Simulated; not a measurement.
# WS2: interstitial B, part 2 of 3

What does interstitial B do to the electrons of WS2? The defect is relaxed in a supercell and its densities are compared with the perfect crystal's.

DFT PBE, scalar-relativistic, plane waves, PAW. Earlier steps stand in the parts before.

## (3) Relaxing the defect cell


input.yaml

```yaml
crystal:
  lattice:
    - [-3.182954, -5.513038, 0.0]
    - [3.182954, -5.513038, 0.0]
    - [-1.591477, -2.756519, 28.532218]
  atoms:
    - { symbol: W, position: [0.837023, 0.666667, 0.659287] }
    - { symbol: W, position: [0.337023, 0.666667, 0.659287] }
    - { symbol: W, position: [0.837023, 0.166667, 0.659287] }
    - { symbol: W, position: [0.337023, 0.166667, 0.659287] }
    - { symbol: W, position: [0.890566, 0.333334, 0.885534] }
    - { symbol: W, position: [0.390566, 0.333334, 0.885534] }
    - { symbol: W, position: [0.890566, 0.833334, 0.885534] }
    - { symbol: W, position: [0.390566, 0.833334, 0.885534] }
    - { symbol: W, position: [0.616152, 0.333334, 0.434362] }
    - { symbol: W, position: [0.116152, 0.333334, 0.434362] }
    - { symbol: W, position: [0.6079477145, 0.8326972486, 0.4344279598], spin: 0.5 }
    - { symbol: W, position: [0.116152, 0.833334, 0.434362] }
    - { symbol: S, position: [0.696574, 0.666666, 0.940186] }
    - { symbol: S, position: [0.196574, 0.666666, 0.940186] }
    - { symbol: S, position: [0.696574, 0.166666, 0.940186] }
    - { symbol: S, position: [0.196574, 0.166666, 0.940186] }
    - { symbol: S, position: [0.922151, 0.666667, 0.489031] }
    - { symbol: S, position: [0.422151, 0.666667, 0.489031] }
    - { symbol: S, position: [0.922151, 0.166667, 0.489031] }
    - { symbol: S, position: [0.422151, 0.166667, 0.489031] }
    - { symbol: S, position: [0.976357, 0.333334, 0.713952] }
    - { symbol: S, position: [0.476357, 0.333334, 0.713952] }
    - { symbol: S, position: [0.976357, 0.833334, 0.713952] }
    - { symbol: S, position: [0.476357, 0.833334, 0.713952] }
    - { symbol: S, position: [0.751243, 0.666666, 0.830848] }
    - { symbol: S, position: [0.251243, 0.666666, 0.830848] }
    - { symbol: S, position: [0.751243, 0.166666, 0.830848] }
    - { symbol: S, position: [0.251243, 0.166666, 0.830848] }
    - { symbol: S, position: [0.98473616, 0.6649972316, 0.380288846], spin: 0.5 }
    - { symbol: S, position: [0.4804352918, 0.6713293263, 0.3765630638], spin: 0.5 }
    - { symbol: S, position: [0.976812, 0.166666, 0.37971] }
    - { symbol: S, position: [0.4790559233, 0.1651797402, 0.3784790644], spin: 0.5 }
    - { symbol: S, position: [0.531021, 0.333333, 0.604625] }
    - { symbol: S, position: [0.031021, 0.333333, 0.604625] }
    - { symbol: S, position: [0.531021, 0.833333, 0.604625] }
    - { symbol: S, position: [0.031021, 0.833333, 0.604625] }
    - { symbol: B, position: [0.7635150199, 0.6640849688, 0.3325646534], spin: 0.5 }
magnetization:
  spin_polarized: true
basis:
  ecutwfc: 420
  fft_grid_basis: typed
kpoints:
  mp_grid: { grid: [2, 2, 2] }
hamiltonian:
  xc: pbe
  pseudopotentials: { kind: paw }
scf:
  occupations: { method: gaussian, width: 0.05 }
output:
  forces: true
  stress: false
  eigenvalues: false
  bader: false
  write_density: false
  volumetric_format: npy
  populations: true
relax:
  adjacent_minimum: "off"
  max_steps: 30
  f_tol: 0.05
```

The run is started by

```console
$ dft run input.yaml --threads 4 --pin off --max-ram 10240MiB --backend cpu --events-out ev --progress --plain --runs-dir out
```

Log:

```text
settings of this run that can trade accuracy for cost: output.eigenvalues: false. Do not mix this run's numbers with those of runs without the same settings; the input reference describes each key
Warning: RAYON_NUM_THREADS=4 ignored (pool sized by the plan → 4); use --threads N
Engine: dft, aarch64-unknown-linux-gnu
[... 3 set-up lines as earlier in the session ...]
Pseudopotential: B, paw, valence charge 3, recommended cutoff 420 eV (normal), B.paw
[... 1 set-up line as earlier in the session ...]
  parameter kappa = 0.804
  parameter beta = 0.06672455060314922
  exchange = pbe_x(kappa = kappa, mu = beta*pi^2/3)
  correlation = pbe_c(beta = beta)
Crystal: 37 atoms, lattice volume = 1001.352 Å³
Basis set: ecut = 420 eV, 19635 PW (Γ), exchange–correlation on 90×90×384 points (8 copies of the dense FFT grid, shifted against one another)
Bands: 196, of which v1, the nominal top of the filled ones, is band 158 counted from 1 (157 counted from 0)
Symmetry: 1 space group operations
Space group: P1 (ITA 1), of the structure as read, at distance tolerance 1.0e-4 Å
Magnetic group: BNS 1.1 (UNI 1), of the structure as read, at distance tolerance 1.0e-4 Å
k-points: 8
Non-local potential: W, projectors of the file, l = 0: 3, l = 1: 2, l = 2: 2, l = 3: 1
Non-local potential: S, projectors of the file, l = 0: 2, l = 1: 2, l = 2: 2
Non-local potential: B, projectors of the file, l = 0: 2, l = 1: 2, l = 2: 1
PAW form: soft (Blöchl's): semilocal exchange-correlation on the pseudo side does not see the compensation charge
PAW one-centre angular grid: W, 590 points (default); XC on 64 Gauss nodes
PAW one-centre angular grid: S, 110 points (default); XC on 64 Gauss nodes
PAW one-centre angular grid: B, 110 points (default); XC on 64 Gauss nodes
Starting moments: Σ|m| = 2.5 μB on 5 of 37 sites
Initial wavefunctions: pseudopotential atomic-orbital guess
Functional: x = pbe(κ = 0.804, μ = 0.2195149727645171), c = pbe(β = 0.06672455060314922)
SCF iter   1: F=—  HF=-146450.546769 eV  |F-HF|=—  |Δ(HF+E_count)|=         —  Δρ=1.88e-2 (↑1.88e-2 ↓1.88e-2)  dr2=1.59e1  dr2_m=1.32e-1  M=0.904 μB ∫|m|=1.063 μB  β_m=0.30  ethr=3.10e-3  ⟨swp⟩=7.2  Hψ=14239  notcnv=0
Mixer restart at iter 1: flushing history
preconditioner: auto → Resta (q_TF=auto, 2.250 Å⁻¹)  ε∞=5.0  [insulator: Δε(μ)=0.077 eV  Ē_g=8.682 eV  σ=0.050 eV  W_gap=0.71  n_scr=184 (ndim 8)  ℏωp=17.4 eV  f_vac=0.314  D(μ)=4.53/eV (n_scr^D=8)  ε∞_Penn≈5.0  vacuum switching on, ρ_ref=5.5e-3 e/Å³]
spin=Collinear: Resta preconditioning applied to the charge; magnetization (m = ρ↑ − ρ↓) channel mixes plain (no charge-response kernel on spin).
SCF iter   2: F=—  HF=-146448.512563 eV  |F-HF|=—  |Δ(HF+E_count)|=    2.03e0  Δρ=1.24e-2 (↑1.23e-2 ↓1.24e-2)  dr2=6.41e0  dr2_m=7.62e-2  M=0.887 μB ∫|m|=1.012 μB  β_m=0.51  ethr=3.10e-3  ⟨swp⟩=3.0  Hψ=5136  notcnv=0  defer=482
preconditioner: auto → LDOS  [metal: Δε(μ)=0.040 eV  Ē_g=8.518 eV  σ=0.050 eV  W_gap=0.43  n_scr=184 (ndim 8)  ℏωp=17.4 eV  f_vac=0.314  D(μ)=6.39/eV (n_scr^D=8)]
spin=Collinear: LDOS preconditioning applied to the charge; magnetization (m = ρ↑ − ρ↓) channel mixes plain (no charge-response kernel on spin).
SCF iter   3: F=—  HF=-146448.465585 eV  |F-HF|=—  |Δ(HF+E_count)|=   4.70e-2  Δρ=5.32e-3 (↑5.32e-3 ↓5.32e-3)  dr2=2.48e0  dr2_m=1.52e-2  M=0.938 μB ∫|m|=0.996 μB  β_m=0.45  ethr=2.03e-3  ⟨swp⟩=3.0  Hψ=4792  notcnv=0  defer=482
SCF iter   4: F=—  HF=-146448.279509 eV  |F-HF|=—  |Δ(HF+E_count)|=   1.86e-1  Δρ=2.46e-3 (↑2.46e-3 ↓2.43e-3)  dr2=4.24e-1  dr2_m=8.37e-3  M=0.983 μB ∫|m|=1.027 μB  β_m=0.49  ethr=7.89e-4  ⟨swp⟩=2.8  Hψ=4806  notcnv=0  defer=490
SCF iter   5: F=—  HF=-146448.349447 eV  |F-HF|=—  |Δ(HF+E_count)|=   6.99e-2  Δρ=1.31e-3 (↑1.28e-3 ↓1.31e-3)  dr2=4.58e-1  dr2_m=2.32e-3  M=0.998 μB ∫|m|=1.036 μB  β_m=0.39  ethr=1.35e-4  ⟨swp⟩=2.8  Hψ=4761  notcnv=0  defer=490
SCF iter   6: F=—  HF=-146448.323356 eV  |F-HF|=—  |Δ(HF+E_count)|=   2.61e-2  Δρ=6.25e-4 (↑5.50e-4 ↓6.25e-4)  dr2=2.95e-2  dr2_m=1.04e-3  M=0.998 μB ∫|m|=1.037 μB  β_m=0.40  ethr=1.35e-4  ⟨swp⟩=2.1  Hψ=4113  notcnv=0  defer=490
SCF iter   7: F=—  HF=-146448.325760 eV  |F-HF|=—  |Δ(HF+E_count)|=         —  Δρ=4.24e-4 (↑3.62e-4 ↓4.24e-4)  dr2=1.16e-2  dr2_m=6.06e-4  M=0.999 μB ∫|m|=1.038 μB  β_m=0.40  ethr=9.38e-6  ⟨swp⟩=2.3  Hψ=4784  notcnv=0  defer=490
SCF iter   8: F=—  HF=-146448.325638 eV  |F-HF|=—  |Δ(HF+E_count)|=   1.22e-4  Δρ=2.64e-4 (↑2.18e-4 ↓2.64e-4)  dr2=6.20e-3  dr2_m=2.40e-4  M=0.999 μB ∫|m|=1.042 μB  β_m=0.37  ethr=3.68e-6  ⟨swp⟩=2.0  Hψ=4183  notcnv=0  defer=490
SCF iter   9: F=—  HF=-146448.325427 eV  |F-HF|=—  |Δ(HF+E_count)|=   2.10e-4  Δρ=2.06e-4 (↑1.66e-4 ↓2.06e-4)  dr2=2.21e-3  dr2_m=1.64e-4  M=0.999 μB ∫|m|=1.044 μB  β_m=0.42  ethr=1.97e-6  ⟨swp⟩=2.0  Hψ=3918  notcnv=0  defer=490
SCF iter  10: F=—  HF=-146448.325669 eV  |F-HF|=—  |Δ(HF+E_count)|=   2.41e-4  Δρ=1.05e-4 (↑1.05e-4 ↓7.77e-5)  dr2=3.55e-4  dr2_m=5.59e-5  M=0.999 μB ∫|m|=1.049 μB  β_m=0.62  ethr=7.03e-7  ⟨swp⟩=2.0  Hψ=4718  notcnv=0  defer=490
SCF iter  11: F=—  HF=-146448.325808 eV  |F-HF|=—  |Δ(HF+E_count)|=   1.39e-4  Δρ=7.20e-5 (↑7.20e-5 ↓5.90e-5)  dr2=4.33e-4  dr2_m=1.67e-5  M=0.999 μB ∫|m|=1.051 μB  β_m=0.54  ethr=1.13e-7  ⟨swp⟩=2.9  Hψ=5104  notcnv=0  defer=488
SCF iter  12: F=—  HF=-146448.325790 eV  |F-HF|=—  |Δ(HF+E_count)|=   1.79e-5  Δρ=4.19e-5 (↑4.19e-5 ↓3.84e-5)  dr2=1.98e-4  dr2_m=4.54e-6  M=0.999 μB ∫|m|=1.052 μB  β_m=0.49  ethr=1.13e-7  ⟨swp⟩=2.4  Hψ=4515  notcnv=0  defer=488
SCF iter  13: F=—  HF=-146448.325788 eV  |F-HF|=—  |Δ(HF+E_count)|=   2.00e-6  Δρ=2.99e-5 (↑2.99e-5 ↓2.70e-5)  dr2=1.09e-4  dr2_m=1.63e-6  M=0.999 μB ∫|m|=1.053 μB  β_m=0.39  ethr=6.29e-8  ⟨swp⟩=2.0  Hψ=4472  notcnv=0  defer=488
SCF iter  14: F=—  HF=-146448.325780 eV  |F-HF|=—  |Δ(HF+E_count)|=   8.31e-6  Δρ=1.90e-5 (↑1.90e-5 ↓1.43e-5)  dr2=3.14e-5  dr2_m=8.63e-7  M=0.999 μB ∫|m|=1.053 μB  β_m=0.40  ethr=1.98e-8  ⟨swp⟩=3.0  Hψ=10580  notcnv=0
SCF iter  15: F=-146448.325773 eV  HF=-146448.325779 eV  |F-HF|=5.77e-6  |Δ(HF+E_count)|=   5.57e-7  Δρ=1.03e-5 (↑9.46e-6 ↓1.03e-5)  dr2=8.23e-6  dr2_m=1.96e-7  M=1.000 μB ∫|m|=1.054 μB  ethr=9.96e-9  ⟨swp⟩=4.0  Hψ=8440  notcnv=0
SCF 1 converged in 15 iterations: F = -146448.325773 eV  dr2 = 8.23e-6
relax step   1: F+E_penalty+E_count = -146448.32577317 eV  Δ(F+E_penalty+E_count) = +0.000e0 eV  max|allowed force component| = 1.331e0 eV/Å  Δτ_max = 0.0000 Å  (15 SCF iters, dr2 threshold 6.25e-5 eV, accepted)
[... from here on, the SCF cycles and remarks between the steps are left out, and one step in 2 is shown ...]
relax step   2: F+E_penalty+E_count = -146448.56871770 eV  Δ(F+E_penalty+E_count) = -2.429e-1 eV  max|allowed force component| = 4.995e-1 eV/Å  Δτ_max = 0.1906 Å  (11 SCF iters, dr2 threshold 1.00e-4 eV, accepted)
relax step   4: F+E_penalty+E_count = -146448.82173701 eV  Δ(F+E_penalty+E_count) = -1.284e-1 eV  max|allowed force component| = 5.910e-1 eV/Å  Δτ_max = 0.1947 Å  (13 SCF iters, dr2 threshold 4.31e-5 eV, accepted)
relax step   6: F+E_penalty+E_count = -146449.27839574 eV  Δ(F+E_penalty+E_count) = -2.788e-1 eV  max|allowed force component| = 8.588e-1 eV/Å  Δτ_max = 0.1944 Å  (11 SCF iters, dr2 threshold 1.00e-4 eV, accepted)
relax step   8: F+E_penalty+E_count = -146449.60887706 eV  Δ(F+E_penalty+E_count) = -1.213e-1 eV  max|allowed force component| = 6.735e-1 eV/Å  Δτ_max = 0.1386 Å  (10 SCF iters, dr2 threshold 1.00e-4 eV, accepted)
relax step  10: F+E_penalty+E_count = -146449.69638700 eV  Δ(F+E_penalty+E_count) = -3.555e-2 eV  max|allowed force component| = 2.412e-1 eV/Å  Δτ_max = 0.1572 Å  (8 SCF iters, dr2 threshold 6.71e-5 eV, accepted)
relax step  12: F+E_penalty+E_count = -146449.72285708 eV  Δ(F+E_penalty+E_count) = -2.647e-2 eV  max|allowed force component| = 1.654e-1 eV/Å  Δτ_max = 0.0936 Å  (19 SCF iters, accepted)
relax step  14: F+E_penalty+E_count = -146449.73640780 eV  Δ(F+E_penalty+E_count) = -4.634e-3 eV  max|allowed force component| = 1.783e-1 eV/Å  Δτ_max = 0.0771 Å  (7 SCF iters, dr2 threshold 2.59e-5 eV, accepted)
relax step  16: F+E_penalty+E_count = -146449.74771905 eV  Δ(F+E_penalty+E_count) = -3.901e-3 eV  max|allowed force component| = 7.376e-2 eV/Å  Δτ_max = 0.0158 Å  (8 SCF iters, dr2 threshold 1.60e-5 eV, accepted)
relax step  18: F+E_penalty+E_count = -146449.75060384 eV  Δ(F+E_penalty+E_count) = -1.838e-3 eV  max|allowed force component| = 1.599e-1 eV/Å  Δτ_max = 0.0921 Å  (18 SCF iters, dr2 threshold 4.26e-6 eV, accepted)
relax step  20: F+E_penalty+E_count = -146449.75039142 eV  Δ(F+E_penalty+E_count) = +3.834e-3 eV  max|allowed force component| = 1.552e-1 eV/Å  Δτ_max = 0.1066 Å  (13 SCF iters, rejected (line search))
relax step  22: F+E_penalty+E_count = -146449.75862504 eV  Δ(F+E_penalty+E_count) = -1.285e-3 eV  max|allowed force component| = 4.569e-2 eV/Å  Δτ_max = 0.0648 Å  (16 SCF iters, accepted)
SCF converged after 16 iterations
Magnetization: 0.0003 μB (157.5002 up, 157.4998 down)
Absolute magnetization: 0.0004 μB (∫|ρ↑−ρ↓|, with the PAW one-centre terms)
Spin contamination: 0.0000 ħ² per cell (⟨S²⟩ above its minimum at these occupations)
Per-site moments (μB) at R_I (Å): [(9.841910027049344e-8, 0.9969400969154489), (1.784057966781831e-8, 0.996925459347234), (1.3861827342804205e-7, 0.9969378673114121), (1.1501240335545043e-8, 0.996914461083492), (3.482990464949612e-9, 0.9969339961945023), (-2.268712259425944e-10, 0.9969314373256987), (4.13149892633514e-9, 0.9969382832679887), (1.621121917066742e-10, 0.9969325178376547), (1.4922499793069436e-5, 0.9899723811028149), (3.184548419009482e-5, 0.9942311132266984), (6.624397604554377e-5, 0.8795398953136643), (3.1006139167703675e-5, 0.9971646088749392), (-1.3620003550835679e-9, 0.9969325178376547), (-2.1011122287697155e-9, 0.9969351505203652), (-2.0403317315773228e-9, 0.9969314373256987), (-1.8231237111129835e-9, 0.996935986522457), (9.82789341222521e-7, 0.9677896096315635), (2.104992932222853e-7, 0.9794173282643855), (1.016151762482193e-5, 0.9899723811028149), (-8.334479894806125e-7, 0.9727994677646203), (1.6202954899537073e-8, 0.9969595725599897), (8.356316632967504e-9, 0.9969577522907042), (1.2914708489534008e-8, 0.9969378673114121), (7.643512287598492e-9, 0.9969739666940777), (4.091502223958716e-10, 0.9969871023721377), (4.792096787863176e-10, 0.9969892701460847), (-1.9799271907965817e-10, 0.996985964647524), (-4.702523379796716e-10, 0.996989505287692), (1.1501545333899037e-5, 0.7631445887366283), (2.0305525809068682e-6, 0.7844975694717878), (4.947310701061105e-6, 0.9942311132266984), (1.9023077511388374e-6, 0.7760148063272931), (3.045856512878218e-8, 0.9969657247357783), (8.461466207126391e-8, 0.996914461083492), (5.704136945997649e-8, 0.9970379670167211), (6.7450745684873e-8, 0.996925459347234), (2.8918959927158153e-6, 0.7631445887366283)]
Free energy (F): -146449.758625 eV
Harris-Foulkes:  -146449.758625 eV  (|F-HF|=2.43e-8)
Internal energy: -146449.749595 eV  (E = F + TS)
E sigma→0 (E₀):  -146449.754110 eV
Entropy (-TS):   -0.009030 eV (-0.244 meV/atom)
Fermi energy:    6.351163 eV
--- Per-component energies (eV) ---
  E_band       = -4079.629337
  E_kinetic    = 8029.067734
  E_local      = -102444.236751  (includes V_loc(G=0)·N_el)
  E_nonlocal   = 700.632351
  E_hartree    = 48133.445236
  E_xc         = -5570.252704
  E_vxc        = -5008.093091  (∫ρ·V_xc dr)
  E_paw        = -117236.005670  (= ΣΔE_a)
  E_vpaw       = -1623.880984  (= ΣTr[D̂ρ^β])
  E_aug_tail   = -0.000697  (compensation charges beyond the density's cutoff)
  E_ewald      = 21937.600907
  E_smearing   = -0.009030  (= −TS)
  E_closure    = 0.000000  (closes the sum)
  Σ components = -146449.758625   (vs F -146449.758625, Δ=0.00e0)
--- Forces (eV/Å), atoms counted from 1 ---
  atom   1  W      0.02882882     0.02413806    -0.00026755
  atom   2  W     -0.01323651    -0.03410347     0.00027084
  atom   3  W      0.01349937    -0.00006004     0.00017244
  atom   4  W     -0.02895358     0.00974508    -0.00021555
  atom   5  W     -0.00230522    -0.00353568     0.00026331
  atom   6  W      0.00358051     0.00279005     0.00024328
  atom   7  W     -0.00360352     0.00015364     0.00027713
  atom   8  W      0.00227825     0.00061925     0.00020006
  atom   9  W     -0.04154580    -0.03873124    -0.00164596
  atom  10  W     -0.01778643     0.03085633     0.02012024
  atom  11  W      0.02687731     0.01641000     0.03700196
  atom  12  W      0.03173821    -0.02144642    -0.00543600
  atom  13  S      0.00071263     0.00048062    -0.00045460
  atom  14  S     -0.00038854    -0.00066917     0.00070055
  atom  15  S      0.00036319     0.00016790    -0.00173384
  atom  16  S     -0.00073845     0.00004591     0.00126372
  atom  17  S      0.00348056    -0.00527891    -0.00939485
  atom  18  S     -0.01028294    -0.00987300    -0.01285274
  atom  19  S      0.00888500    -0.00722765     0.02528820
  atom  20  S      0.01240290    -0.01999562     0.00336286
  atom  21  S     -0.00235485    -0.00650661    -0.00512393
  atom  22  S      0.00571392     0.00480457    -0.00063821
  atom  23  S     -0.00566494     0.00199489    -0.00963634
  atom  24  S      0.00235719     0.00003739     0.01484565
  atom  25  S      0.00070566     0.00047651     0.00063571
  atom  26  S     -0.00038896    -0.00066297    -0.00052629
  atom  27  S      0.00035224     0.00017219     0.00191214
  atom  28  S     -0.00074253     0.00004715    -0.00108436
  atom  29  S      0.01387382    -0.01643490    -0.01860079
  atom  30  S      0.01131744     0.03126802    -0.04569367
  atom  31  S     -0.00077599     0.02061874    -0.00009444
  atom  32  S     -0.00143999    -0.00265718     0.03778874
  atom  33  S      0.00569484     0.00487958     0.00074790
  atom  34  S     -0.00243563    -0.00655784     0.00465155
  atom  35  S      0.00241758    -0.00013942    -0.01460159
  atom  36  S     -0.00565592     0.00197183     0.00984453
  atom  37  B     -0.03677713     0.02219896    -0.03155595
  max |Σ_I F_I| component: 3.41e-5 eV/Å
--- Relaxed structure (22 steps of the walk, 20 accepted, 0 SCFs on fresh bases) ---
  F+E_penalty+E_count = -146449.75862504 eV   max|allowed force component| = 4.569e-2 eV/Å
  atoms:
    - { symbol: W, position: [0.839992918792085, 0.6612884063358344, 0.6599346320639816] }
    - { symbol: W, position: [0.3393587539766656, 0.661363493373362, 0.659927110357432] }
    - { symbol: W, position: [0.8397456905730392, 0.16129207613015994, 0.6599474619455538] }
    - { symbol: W, position: [0.33943943690965434, 0.1617007060020153, 0.6599330154294626] }
    - { symbol: W, position: [0.8734747894126387, 0.3317970693927449, 0.9213600903476394] }
    - { symbol: W, position: [0.37355331836516403, 0.33177865035532766, 0.9213601598101246] }
    - { symbol: W, position: [0.8734820585393908, 0.8318245283462098, 0.9213600858642964] }
    - { symbol: W, position: [0.3735326432656416, 0.8317783140699182, 0.9213602388100592] }
    - { symbol: W, position: [0.633149862393974, 0.3283052740318509, 0.3988039357125292] }
    - { symbol: W, position: [0.1326686917124496, 0.33145203400479734, 0.3974278783577614] }
    - { symbol: W, position: [0.6334466006781854, 0.8271909605286326, 0.40614296837434133] }
    - { symbol: W, position: [0.1369451062683154, 0.8225987225869117, 0.3980734837372727] }
    - { symbol: S, position: [0.6793479200873815, 0.6651228986313549, 0.9763766655846461] }
    - { symbol: S, position: [0.1793287245001245, 0.6651282348411754, 0.9763713676561789] }
    - { symbol: S, position: [0.6793385015412423, 0.16512455081029132, 0.9763825745002911] }
    - { symbol: S, position: [0.17933077840785605, 0.16513735675150304, 0.9763690764401998] }
    - { symbol: S, position: [0.9489401418304639, 0.654856274117078, 0.45554386660448565] }
    - { symbol: S, position: [0.4331707133781022, 0.6565632511057877, 0.45565329903271484] }
    - { symbol: S, position: [0.9413963054833849, 0.1586647542679035, 0.452494103107698] }
    - { symbol: S, position: [0.43004076522262524, 0.1718961670210427, 0.45506500247246534] }
    - { symbol: S, position: [0.9787188062198457, 0.32807237042174986, 0.7149817177633652] }
    - { symbol: S, position: [0.4788687593877614, 0.3280674872512545, 0.7149562705639227] }
    - { symbol: S, position: [0.9787362243825537, 0.8281302841118445, 0.7150011406621543] }
    - { symbol: S, position: [0.4788484786178399, 0.8280485902591538, 0.7148804493695774] }
    - { symbol: S, position: [0.734367510445556, 0.6651227401606793, 0.8663365682194536] }
    - { symbol: S, position: [0.2343441889002018, 0.6651278321933184, 0.8663419500659681] }
    - { symbol: S, position: [0.7343643860922567, 0.16512440537771167, 0.8663305887358945] }
    - { symbol: S, position: [0.23434384259353752, 0.16513648393193664, 0.866344201986924] }
    - { symbol: S, position: [1.0244357332461793, 0.651080032399546, 0.331853904811572] }
    - { symbol: S, position: [0.5047442698765168, 0.6625815944095486, 0.3402039989894453] }
    - { symbol: S, position: [0.9949994053287224, 0.15967042123568276, 0.34348481720909946] }
    - { symbol: S, position: [0.4998858024760704, 0.1638507538027229, 0.3372046309775825] }
    - { symbol: S, position: [0.5339561269863942, 0.3280179187610363, 0.6049114137019531] }
    - { symbol: S, position: [0.03373189545228744, 0.32805528544484935, 0.6048968506905001] }
    - { symbol: S, position: [0.5338196881768958, 0.8280520986609118, 0.6049762922666315] }
    - { symbol: S, position: [0.033751614126159124, 0.828188545485107, 0.6048692685575081] }
    - { symbol: B, position: [0.6890976558528357, 0.8244339488890431, 0.3315105066193115] }
--- Löwdin populations: 37 sites ---
  site symbol       q [e]    m [muB]
     0      W     13.5292     0.0000
     1      W     13.5291     0.0000
     2      W     13.5294     0.0000
     3      W     13.5291     0.0000
     4      W     13.5290     0.0000
     5      W     13.5290    -0.0000
     6      W     13.5290     0.0000
     7      W     13.5290     0.0000
     8      W     13.5575     0.0000
     9      W     13.5724     0.0000
    10      W     13.4755     0.0001
    11      W     13.5634     0.0000
    12      S      6.1164    -0.0000
    13      S      6.1164    -0.0000
    14      S      6.1164    -0.0000
    15      S      6.1164    -0.0000
    16      S      6.0870     0.0000
    17      S      6.1032    -0.0000
    18      S      6.0936     0.0000
    19      S      6.0973    -0.0000
    20      S      6.1167     0.0000
    21      S      6.1168     0.0000
    22      S      6.1166     0.0000
    23      S      6.1171     0.0000
    24      S      6.1158    -0.0000
    25      S      6.1158    -0.0000
    26      S      6.1157    -0.0000
    27      S      6.1158    -0.0000
    28      S      5.9307     0.0000
    29      S      5.8972     0.0000
    30      S      6.1349     0.0000
    31      S      5.9097     0.0000
    32      S      6.1164     0.0000
    33      S      6.1160     0.0000
    34      S      6.1173     0.0000
    35      S      6.1160     0.0000
    36      B      3.4769     0.0000
  spilling = 0.009544 (of n_electrons = 315.000000)
settings of this run that can trade accuracy for cost: output.eigenvalues: false. Do not mix this run's numbers with those of runs without the same settings; the input reference describes each key
```

Wall time 38 min (4 threads of Arm Neoverse V2, shared host); peak memory 5.2 GiB.

| step | energy from step 1 (eV) | largest force component (eV/Å) |
| --- | --- | --- |
| 1 | 0.000 | 1.331 |
| 2 | -0.243 | 0.499 |
| 3 | -0.368 | 0.553 |
| 4 | -0.496 | 0.591 |
| 5 | -0.674 | 0.708 |
| 6 | -0.953 | 0.859 |
| 7 | -1.162 | 0.788 |
| 8 | -1.283 | 0.673 |
| 9 | -1.335 | 0.418 |
| 10 | -1.371 | 0.241 |
| 11 | -1.345 | 0.674 |
| 12 | -1.397 | 0.165 |
| 13 | -1.406 | 0.235 |
| 14 | -1.411 | 0.178 |
| 15 | -1.418 | 0.166 |
| 16 | -1.422 | 0.074 |
| 17 | -1.423 | 0.147 |
| 18 | -1.425 | 0.160 |
| 19 | -1.428 | 0.084 |
| 20 | -1.425 | 0.155 |
| 21 | -1.432 | 0.091 |
| 22 | -1.433 | 0.046 |

(Continued in part 3 of 3.)
